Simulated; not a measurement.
# CdGa2O3: one candidate of a structure search, part 3 of 3

Aim: relax a trial structure of CdGa2O3 and see where it ends.

DFT PBE, scalar-relativistic, plane waves, PAW.

## (5) Full relaxation

The end of the coarse run is made exact in the group found at a tolerance of 0.06 Å and reduced to its primitive cell. The moments had died out, so spin is switched off.

Contents of input.yaml:

```yaml
crystal:
  lattice:
    - [2.9777675633, 1.7192149043, 2.7755573503]
    - [-2.9777675633, 1.7192149043, 2.7755573503]
    - [0.0, -3.4384298086, 2.7755573503]
  atoms:
    - { symbol: Cd, position: [0.5, 0.5, 0.5] }
    - { symbol: Ga, position: [0.8171704061, 0.8171704061, 0.8171704061] }
    - { symbol: Ga, position: [0.1828295939, 0.1828295939, 0.1828295939] }
    - { symbol: O, position: [0.5, 0.0, 0.5] }
    - { symbol: O, position: [0.5, 0.5, 0.0] }
    - { symbol: O, position: [0.0, 0.5, 0.5] }
basis:
  ecutwfc: 420
kpoints:
  mp_grid: { grid: [12, 12, 12] }
hamiltonian:
  xc: pbe
scf:
  occupations: { method: gaussian, width: 0.1 }
output:
  forces: true
  stress: true
  eigenvalues: true
relax:
  adjacent_minimum: "off"
  f_tol: 0.01
  max_steps: 80
  cell: { stress_tol: 0.05 }
```

Command:

```
$ dft run input.yaml --threads 1 --pin off --max-ram 2560MiB --backend cpu --events-out ev --progress --plain --runs-dir out
```

The program printed:

```text
Warning: RAYON_NUM_THREADS=1 ignored (pool sized by the plan → 1); use --threads N
Engine: dft, x86_64-unknown-linux-gnu
Pseudopotentials: kind: paw
Pseudopotential: Cd, paw, valence charge 20, recommended cutoff 420 eV (normal), Cd.paw
Pseudopotential: Ga, paw, valence charge 13, recommended cutoff 420 eV (normal), Ga.paw
Pseudopotential: O, paw, valence charge 6, recommended cutoff 420 eV (normal), O.paw
Functional definition: PBE
  parameter kappa = 0.804
  parameter beta = 0.06672455060314922
  exchange = pbe_x(kappa = kappa, mu = beta*pi^2/3)
  correlation = pbe_c(beta = beta)
Crystal: 6 atoms, lattice volume = 85.256 Å³
Basis set: ecut = 420 eV, 1653 PW (Γ), exchange–correlation on 60×60×60 points (8 copies of the dense FFT grid, shifted against one another)
Bands: 39, of which v1, the nominal top of the filled ones, is band 32 counted from 1 (31 counted from 0)
Symmetry: 12 space group operations
Space group: R-3m (ITA 166), of the structure as read, at distance tolerance 4.4e-5 Å
k-points: 189 of 1728
Non-local potential: Cd, projectors of the file, l = 0: 3, l = 1: 2, l = 2: 2, l = 3: 1
Non-local potential: Ga, projectors of the file, l = 0: 2, l = 1: 2, l = 2: 3, l = 3: 1
Non-local potential: O, projectors of the file, l = 0: 2, l = 1: 2, l = 2: 1
PAW form: soft (Blöchl's): semilocal exchange-correlation on the pseudo side does not see the compensation charge
PAW one-centre angular grid: Cd, 590 points (default); XC on 64 Gauss nodes
PAW one-centre angular grid: Ga, 590 points (default); XC on 64 Gauss nodes
PAW one-centre angular grid: O, 110 points (default); XC on 64 Gauss nodes
Initial density: superposition of atomic densities (neutral atoms: chi_scale 0, normalization atom), corrected by the library's trained network
Initial wavefunctions: pseudopotential atomic-orbital guess
Functional: x = pbe(κ = 0.804, μ = 0.2195149727645171), c = pbe(β = 0.06672455060314922)
SCF iter   1: F=—  HF=-17519.681379 eV  |F-HF|=—  |Δ(HF+E_count)|=         —  Δρ=4.66e-3  dr2=1.07e-2  ethr=1.77e-3  ⟨swp⟩=5.8  Hψ=26288  notcnv=0  defer=127
preconditioner: auto → Kerker (q_TF=auto, 2.601 Å⁻¹)  [metal: Δε(μ)=0.020 eV  Ē_g=14.637 eV  σ=0.100 eV  W_gap=0.11  n_scr=26 (ndim 8)  ℏωp=30.1 eV  f_vac=0.000  D(μ)=1.78/eV (n_scr^D=12)]
SCF iter   2: F=—  HF=-17519.680751 eV  |F-HF|=—  |Δ(HF+E_count)|=   6.28e-4  Δρ=2.34e-3  dr2=2.97e-3  ethr=1.68e-5  ⟨swp⟩=2.3  Hψ=11611  notcnv=0  defer=140
SCF iter   3: F=—  HF=-17519.680313 eV  |F-HF|=—  |Δ(HF+E_count)|=   4.38e-4  Δρ=5.25e-4  dr2=2.55e-4  ethr=4.64e-6  ⟨swp⟩=2.4  Hψ=11859  notcnv=0  defer=140
SCF iter   4: F=—  HF=-17519.680211 eV  |F-HF|=—  |Δ(HF+E_count)|=   1.02e-4  Δρ=2.75e-4  dr2=6.68e-5  ethr=3.99e-7  ⟨swp⟩=2.0  Hψ=11270  notcnv=0  defer=140
SCF iter   5: F=—  HF=-17519.679842 eV  |F-HF|=—  |Δ(HF+E_count)|=   3.68e-4  Δρ=9.31e-5  dr2=8.74e-6  ethr=1.04e-7  ⟨swp⟩=2.0  Hψ=11663  notcnv=0  defer=140
SCF iter   6: F=—  HF=-17519.679843 eV  |F-HF|=—  |Δ(HF+E_count)|=   1.01e-6  Δρ=3.06e-5  dr2=1.07e-6  ethr=1.37e-8  ⟨swp⟩=2.0  Hψ=12656  notcnv=0  defer=140
SCF iter   7: F=—  HF=-17519.679844 eV  |F-HF|=—  |Δ(HF+E_count)|=   1.83e-7  Δρ=1.11e-5  dr2=1.32e-7  ethr=1.67e-9  ⟨swp⟩=2.0  Hψ=11701  notcnv=0  defer=140
SCF iter   8: F=-17519.679844 eV  HF=-17519.679844 eV  |F-HF|=6.73e-9  |Δ(HF+E_count)|=   8.83e-9  Δρ=4.16e-6  dr2=1.63e-8  ethr=1.56e-10  ⟨swp⟩=8.2  Hψ=27105  notcnv=0
SCF 1 converged in 8 iterations: F = -17519.679844 eV  dr2 = 1.63e-8
relax step   1: F+E_penalty+E_count = -17519.67984361 eV  Δ(F+E_penalty+E_count) = +0.000e0 eV  max|allowed force component| = 4.066e-2 eV/Å  Δτ_max = 0.0000 Å  P = +0.275 GPa  Ω = 85.256 Å³  (8 SCF iters, dr2 threshold 1.00e-7 eV, accepted)
Crystal: 6 atoms, lattice volume = 85.397 Å³
Initial density: handed on by an earlier stage of this run
Initial wavefunctions: those handed on with the density
iter 1 solved again at ethr=9.09e-8 eV; its pass at ethr=3.10e-3 eV (dr2=5.82e-5 eV) is discarded
SCF iter   1: F=—  HF=-17519.680304 eV  |F-HF|=—  |Δ(HF+E_count)|=         —  Δρ=4.37e-4  dr2=6.72e-5  ethr=9.09e-8  ⟨swp⟩=2.8  Hψ=32239  notcnv=0
preconditioner: auto → Kerker (q_TF=auto, 2.600 Å⁻¹)  [metal: Δε(μ)=0.037 eV  Ē_g=14.610 eV  σ=0.100 eV  W_gap=0.21  n_scr=26 (ndim 8)  ℏωp=30.1 eV  f_vac=0.000  D(μ)=1.72/eV (n_scr^D=6)]
SCF iter   2: F=—  HF=-17519.679929 eV  |F-HF|=—  |Δ(HF+E_count)|=   3.75e-4  Δρ=2.32e-4  dr2=2.05e-5  ethr=9.09e-8  ⟨swp⟩=2.1  Hψ=10806  notcnv=0
SCF iter   3: F=—  HF=-17519.679929 eV  |F-HF|=—  |Δ(HF+E_count)|=   1.21e-7  Δρ=4.88e-5  dr2=1.88e-6  ethr=3.21e-8  ⟨swp⟩=2.1  Hψ=11068  notcnv=0
SCF iter   4: F=—  HF=-17519.679928 eV  |F-HF|=—  |Δ(HF+E_count)|=   7.63e-7  Δρ=2.49e-5  dr2=3.73e-7  ethr=2.94e-9  ⟨swp⟩=2.0  Hψ=11794  notcnv=0
iter 5 did not close the SCF: its close was put off for the readings that it lacked (scf_convergence_deferred on its scf_iter line)
SCF iter   5: F=-17519.679928 eV  HF=-17519.679928 eV  |F-HF|=1.09e-8  |Δ(HF+E_count)|=   1.22e-7  Δρ=7.37e-6  dr2=4.34e-8  ethr=5.82e-10  ⟨swp⟩=2.0  Hψ=11439  notcnv=0
SCF iter   6: F=-17519.679928 eV  HF=-17519.679928 eV  |F-HF|=4.98e-10  |Δ(HF+E_count)|=   5.88e-9  Δρ=2.28e-6  dr2=4.81e-9  ethr=6.79e-11  ⟨swp⟩=2.0  Hψ=24264  notcnv=0
SCF 2 converged in 6 iterations: F = -17519.679928 eV  dr2 = 4.81e-9
relax step   2: F+E_penalty+E_count = -17519.67992847 eV  Δ(F+E_penalty+E_count) = -8.486e-5 eV  max|allowed force component| = 5.040e-2 eV/Å  Δτ_max = 0.0023 Å  P = +0.063 GPa  Ω = 85.397 Å³  energy of the carried Pulay correction = -4.135e-4 eV  (6 SCF iters, dr2 threshold 3.66e-7 eV, accepted)
Crystal: 6 atoms, lattice volume = 85.374 Å³
Basis set: ecut = 420 eV, 1665 PW (Γ), exchange–correlation on 60×60×60 points (8 copies of the dense FFT grid, shifted against one another)
iter 1 solved again at ethr=3.12e-7 eV; its pass at ethr=3.10e-3 eV (dr2=2.00e-4 eV) is discarded
SCF iter   1: F=—  HF=-17519.680807 eV  |F-HF|=—  |Δ(HF+E_count)|=         —  Δρ=7.02e-4  dr2=2.07e-4  ethr=3.12e-7  ⟨swp⟩=2.0  Hψ=32072  notcnv=0
preconditioner: auto → Kerker (q_TF=auto, 2.600 Å⁻¹)  [metal: Δε(μ)=0.028 eV  Ē_g=14.603 eV  σ=0.100 eV  W_gap=0.15  n_scr=26 (ndim 8)  ℏωp=30.1 eV  f_vac=0.000  D(μ)=1.75/eV (n_scr^D=6)]
SCF iter   2: F=—  HF=-17519.680776 eV  |F-HF|=—  |Δ(HF+E_count)|=   3.03e-5  Δρ=3.57e-4  dr2=5.81e-5  ethr=3.12e-7  ⟨swp⟩=2.4  Hψ=10082  notcnv=0
SCF iter   3: F=—  HF=-17519.680392 eV  |F-HF|=—  |Δ(HF+E_count)|=   3.85e-4  Δρ=5.10e-5  dr2=2.34e-6  ethr=9.08e-8  ⟨swp⟩=2.0  Hψ=11872  notcnv=0
SCF iter   4: F=—  HF=-17519.680391 eV  |F-HF|=—  |Δ(HF+E_count)|=   1.82e-7  Δρ=2.95e-5  dr2=6.54e-7  ethr=3.66e-9  ⟨swp⟩=2.0  Hψ=11884  notcnv=0
SCF iter   5: F=—  HF=-17519.680391 eV  |F-HF|=—  |Δ(HF+E_count)|=   1.71e-7  Δρ=1.38e-5  dr2=1.64e-7  ethr=1.02e-9  ⟨swp⟩=2.0  Hψ=9293  notcnv=0
SCF iter   6: F=-17519.680391 eV  HF=-17519.680391 eV  |F-HF|=3.93e-9  |Δ(HF+E_count)|=   2.16e-8  Δρ=3.71e-6  dr2=1.77e-8  ethr=2.48e-10  ⟨swp⟩=4.0  Hψ=24210  notcnv=0
SCF 3 converged in 6 iterations: F = -17519.680391 eV  dr2 = 1.77e-8
relax step   3: F+E_penalty+E_count = -17519.68039125 eV  Δ(F+E_penalty+E_count) = -4.628e-4 eV  max|allowed force component| = 3.498e-2 eV/Å  Δτ_max = 0.0054 Å  P = -0.058 GPa  Ω = 85.374 Å³  energy of the carried Pulay correction = -3.464e-4 eV  (6 SCF iters, dr2 threshold 1.59e-7 eV, accepted)
[... 11 lines left out ...]
relax step   4: F+E_penalty+E_count = -17519.68195922 eV  Δ(F+E_penalty+E_count) = -1.568e-3 eV  max|allowed force component| = 1.129e-2 eV/Å  Δτ_max = 0.0198 Å  P = -0.181 GPa  Ω = 85.056 Å³  energy of the carried Pulay correction = +5.865e-4 eV  (7 SCF iters, dr2 threshold 7.65e-8 eV, accepted)
[... 12 lines left out ...]
relax step   5: F+E_penalty+E_count = -17519.68226068 eV  Δ(F+E_penalty+E_count) = -3.015e-4 eV  max|allowed force component| = 1.876e-3 eV/Å  Δτ_max = 0.0013 Å  P = -0.053 GPa  Ω = 84.980 Å³  energy of the carried Pulay correction = +8.102e-4 eV  (6 SCF iters, dr2 threshold 9.36e-8 eV, accepted)
[... 11 lines left out ...]
relax step   6: F+E_penalty+E_count = -17519.68241527 eV  Δ(F+E_penalty+E_count) = -1.546e-4 eV  max|allowed force component| = 1.061e-4 eV/Å  Δτ_max = 0.0004 Å  P = -0.001 GPa  Ω = 84.930 Å³  energy of the carried Pulay correction = +9.572e-4 eV  (6 SCF iters, dr2 threshold 7.75e-9 eV, accepted)
[... 9 lines left out ...]
relax step   7: F+E_penalty+E_count = -17519.68164408 eV  Δ(F+E_penalty+E_count) = +7.712e-4 eV  max|allowed force component| = 2.863e-4 eV/Å  Δτ_max = 0.0000 Å  P = -0.014 GPa  Ω = 84.930 Å³  stress off target by 6.60e-2 GPa  SCF on the basis re-selected at this cell (its energy is not comparable with the rows above)  (6 SCF iters)
[... 11 lines left out ...]
relax step   8: F+E_penalty+E_count = -17519.68178913 eV  Δ(F+E_penalty+E_count) = -1.450e-4 eV  max|allowed force component| = 8.902e-5 eV/Å  Δτ_max = 0.0020 Å  P = -0.001 GPa  Ω = 84.884 Å³  energy of the carried Pulay correction = +1.271e-4 eV  (6 SCF iters, dr2 threshold 1.09e-8 eV, accepted)
iter 1 solved again at ethr=1.44e-7 eV; its pass at ethr=3.10e-3 eV (dr2=9.24e-5 eV) is discarded
SCF iter   1: F=—  HF=-17519.682029 eV  |F-HF|=—  |Δ(HF+E_count)|=         —  Δρ=1.20e-5  dr2=2.92e-8  ethr=1.44e-7  ⟨swp⟩=3.0  Hψ=43201  notcnv=0
eigensolver tolerance schedule: the retry pair's looser diagonalisation over-reported the residual by 3163.11 of it (diagonalisation noise at 0.17 of the residual, at the tolerance the schedule requests for it); recorded, not acted on — ethr = c·dr2/N_el stays at c = 1.0e-1
SCF iter   2: F=—  HF=-17519.681637 eV  |F-HF|=—  |Δ(HF+E_count)|=   3.92e-4  Δρ=6.42e-6  dr2=1.13e-8  ethr=4.56e-11  ⟨swp⟩=3.0  Hψ=17150  notcnv=0
SCF iter   3: F=—  HF=-17519.681637 eV  |F-HF|=—  |Δ(HF+E_count)|=   5.81e-9  Δρ=4.19e-6  dr2=4.75e-9  ethr=1.77e-11  ⟨swp⟩=1.0  Hψ=7371  notcnv=0
SCF iter   4: F=—  HF=-17519.681637 eV  |F-HF|=—  |Δ(HF+E_count)|=   6.50e-9  Δρ=6.12e-7  dr2=3.59e-10  ethr=7.42e-12  ⟨swp⟩=2.0  Hψ=12675  notcnv=0
SCF iter   5: F=—  HF=-17519.681637 eV  |F-HF|=—  |Δ(HF+E_count)|=  1.09e-11  Δρ=2.78e-7  dr2=6.97e-11  ethr=1.00e-12  ⟨swp⟩=2.0  Hψ=9437  notcnv=0
SCF iter   6: F=-17519.681637 eV  HF=-17519.681637 eV  |F-HF|=2.18e-11  |Δ(HF+E_count)|=  2.91e-11  Δρ=2.94e-7  dr2=2.45e-11  ethr=1.00e-12  ⟨swp⟩=4.0  Hψ=24844  notcnv=0
SCF 9 converged in 6 iterations: F = -17519.681637 eV  dr2 = 2.45e-11
relax step   9: F+E_penalty+E_count = -17519.68163675 eV  Δ(F+E_penalty+E_count) = +1.524e-4 eV  max|allowed force component| = 9.747e-5 eV/Å  Δτ_max = 0.0000 Å  P = -0.003 GPa  Ω = 84.884 Å³  stress off target by 9.08e-3 GPa  SCF on the basis re-selected at this cell (its energy is not comparable with the rows above)  (6 SCF iters)
basis re-selected at this cell: Δ(F+E_penalty+E_count) = +1.524e-4 eV, ΔP = -0.001 GPa vs the last step (what re-selecting the basis moved, of the pressure what is left beyond the Pulay correction that the steps carried, after the strain that the cell walked since its last selection, with what the two solves' SCF thresholds leave and, on support functions, any second-order correction that the steps lacked; it is no measure of the basis error at this ecutwfc). This SCF's stress stands 9.08e-3 GPa from its target on what of the cell is left free (relax.cell.stress_tol is 5.00e-2 GPa) and its largest allowed force component is 9.75e-5 eV/Å (relax.f_tol is 1.00e-2 eV/Å): within both
SCF converged after 6 iterations
Free energy (F): -17519.681637 eV
Harris-Foulkes:  -17519.681637 eV  (|F-HF|=2.18e-11)
Internal energy: -17519.672666 eV  (E = F + TS)
E sigma→0 (E₀):  -17519.677152 eV
Entropy (-TS):   -0.008970 eV (-1.495 meV/atom)
Fermi energy:    8.552708 eV
--- Per-component energies (eV) ---
  E_band       = -549.173317
  E_kinetic    = 1253.882732
  E_local      = -8300.761577  (includes V_loc(G=0)·N_el)
  E_nonlocal   = 1033.833973
  E_hartree    = 3778.731503
  E_xc         = -531.979890
  E_vxc        = -614.433644  (∫ρ·V_xc dr)
  E_paw        = -8540.353647  (= ΣΔE_a)
  E_vpaw       = -1479.164662  (= ΣTr[D̂ρ^β])
  E_aug_tail   = 0.006839  (compensation charges beyond the density's cutoff)
  E_ewald      = -6213.032600
  E_smearing   = -0.008970  (= −TS)
  E_closure    = -0.000000  (closes the sum)
  Σ components = -17519.681637   (vs F -17519.681637, Δ=0.00e0)
--- Forces (eV/Å), atoms counted from 1 ---
  atom   1  Cd    -0.00000000     0.00000000    -0.00000000
  atom   2  Ga     0.00000000    -0.00000000     0.00009747
  atom   3  Ga     0.00000000     0.00000000    -0.00009747
  atom   4  O     -0.00000000    -0.00000000     0.00000000
  atom   5  O      0.00000000     0.00000000     0.00000000
  atom   6  O      0.00000000    -0.00000000    -0.00000000
  max |Σ_I F_I| component: 1.85e-17 eV/Å
--- Stress (GPa, compression-positive) ---
        0.000753       0.000000       0.000000
        0.000000       0.000753       0.000000
        0.000000       0.000000      -0.009080
  P = ⅓ Tr σ = -0.0025 GPa (-0.025 kbar)
--- Band table (eV; the first three rows and the last of 189) ---
  k-point 0: bands = ["-92.0766", "-53.2708", "-53.1459", "-53.1459", "-9.6277", "-8.8218", "-8.8218", "-6.0138", "-6.0138", "-6.0110", "-5.9521", "-5.9521", "-5.9404", "-5.9404", "-5.8766", "-5.6714", "-5.6714", "1.4643", "1.4970", "1.8660", "1.8660", "2.5149", "2.5149", "4.1075", "4.6696", "4.6696", "5.3886", "5.3886", "5.9160", "6.9230", "6.9230", "7.2031", "11.4610", "11.6349", "12.1132", "12.1132", "14.3391", "15.6044", "15.6044"]
  k-point 1: bands = ["-92.0766", "-53.2708", "-53.1459", "-53.1458", "-9.6111", "-8.8245", "-8.8226", "-6.0128", "-6.0125", "-6.0089", "-5.9533", "-5.9518", "-5.9396", "-5.9378", "-5.8775", "-5.6780", "-5.6708", "1.3124", "1.6047", "1.8538", "1.8817", "2.4144", "2.5149", "4.0071", "4.6844", "4.8303", "5.3733", "5.3968", "5.9530", "6.9218", "6.9504", "7.1876", "11.0166", "11.8311", "12.2204", "12.3958", "14.4630", "15.5549", "15.5936"]
  k-point 2: bands = ["-92.0766", "-53.2708", "-53.1459", "-53.1458", "-9.5641", "-8.8335", "-8.8248", "-6.0107", "-6.0096", "-6.0020", "-5.9540", "-5.9511", "-5.9376", "-5.9331", "-5.8800", "-5.6969", "-5.6692", "1.1379", "1.6385", "1.8213", "1.8917", "2.2239", "2.5149", "3.8567", "4.7173", "5.1336", "5.3382", "5.3958", "6.0571", "6.9188", "7.0346", "7.1487", "10.3906", "12.1858", "12.5191", "12.7537", "14.7643", "15.4167", "15.6337"]
  k-point 188: bands = ["-92.0766", "-53.2709", "-53.1460", "-53.1460", "-9.0209", "-8.7937", "-8.7937", "-6.0111", "-6.0111", "-5.9725", "-5.9394", "-5.9394", "-5.9327", "-5.9184", "-5.9184", "-5.6252", "-5.6252", "-0.3568", "0.6700", "0.6700", "1.3581", "1.3581", "2.4462", "3.2924", "4.8267", "4.8267", "5.2492", "6.9141", "6.9141", "7.6712", "8.7109", "8.7109", "10.9022", "11.5439", "13.8062", "13.8062", "14.3132", "14.3132", "17.1874"]
--- Relaxed structure (7 steps of the walk, 7 accepted, 2 SCFs on fresh bases) ---
  F+E_penalty+E_count = -17519.68163675 eV   max|allowed force component| = 9.747e-5 eV/Å   (the final SCF, on the basis selected at the relaxed cell)
  cell:  # Å, volume = 84.8841 Å³
    - [2.98510201129764, 1.7234494497811856, 2.749901889867592]
    - [-2.98510201129764, 1.7234494497811856, 2.749901889867592]
    - [-1.3928910060524834e-18, -3.4468988995623713, 2.749901889867592]
  atoms:
    - { symbol: Cd, position: [0.5, 0.5, 0.5] }
    - { symbol: Ga, position: [0.8206056320550185, 0.8206056320550185, 0.8206056320550185] }
    - { symbol: Ga, position: [0.1793943679449815, 0.1793943679449815, 0.1793943679449815] }
    - { symbol: O, position: [0.5, -5.551115123125783e-17, 0.5] }
    - { symbol: O, position: [0.5, 0.5, -5.551115123125783e-17] }
    - { symbol: O, position: [-5.551115123125783e-17, 0.5, 0.5] }
```

It took 4.7 min on 1 thread of Intel Xeon at 2.70GHz, shared host; peak memory 0.73 GiB.

The steps of the relaxation:

| step | energy from step 1 (eV/cell) | largest force component (eV/Å) | pressure (GPa) | volume (Å³) |
| --- | --- | --- | --- | --- |
| 1 | 0.0000 | 0.0407 | 0.27 | 85.26 |
| 2 | -0.0001 | 0.0504 | 0.06 | 85.40 |
| 3 | -0.0005 | 0.0350 | -0.06 | 85.37 |
| 4 | -0.0021 | 0.0113 | -0.18 | 85.06 |
| 5 | -0.0024 | 0.0019 | -0.05 | 84.98 |
| 6 | -0.0026 | 0.0001 | 0.00 | 84.93 |
| 7 | -0.0018 | 0.0003 | -0.01 | 84.93 |
| 8 | -0.0019 | 0.0001 | 0.00 | 84.88 |
| 9 | -0.0018 | 0.0001 | 0.00 | 84.88 |

Step 1 is the start. Steps 7, 9 each repeat the geometry before them on a plane-wave basis chosen anew, so the energy can jump there without any move.

Lengths and angles in the start's conventional setting:

|  | before | after | change |
| --- | --- | --- | --- |
| a (Å) | 5.956 | 5.970 | +0.2 % |
| b (Å) | 5.956 | 5.970 | +0.2 % |
| c (Å) | 8.327 | 8.250 | -0.9 % |
| volume (Å³/atom) | 14.21 | 14.15 | -0.4 % |
| shortest distance (Å) | 2.127 | 2.141 | +0.6 % |
| space group (0.01 Å) | R-3m | R-3m | same |

Forces and stress were held to the start's 12 operations: a distortion of lower symmetry was not tested.

## (6) Summary of results

What follows sums up all 3 parts. Changes of volume or cell count from the first structure of part 1.

| quantity | value |
| --- | --- |
| symmetry at the end (tolerance 0.05 Å) | space group R-3m (No. 166) |
| conventional cell | a = 5.970 Å, b = 5.970 Å, c = 8.250 Å, α = 90.00°, β = 90.00°, γ = 120.00° |
| volume | 14.15 Å³/atom |
| energy over the elements (uncorrected; H, N, O, F and Cl as molecules) | -0.71 eV/atom |
| gap on the mesh | none (metal) |

The space group R-3m (No. 166) is kept, and the volume per atom shrinks by 9.7 % from the first guess. It lies below the elements, which doesn't yet make it stable: competing phases were not computed in this session. No finished test with a distortion of lower symmetry is shown, so the end may be a saddle point. Some metallic runs here have no spin polarisation while others do, so their energies compare only roughly. Other magnetic orders were not searched.
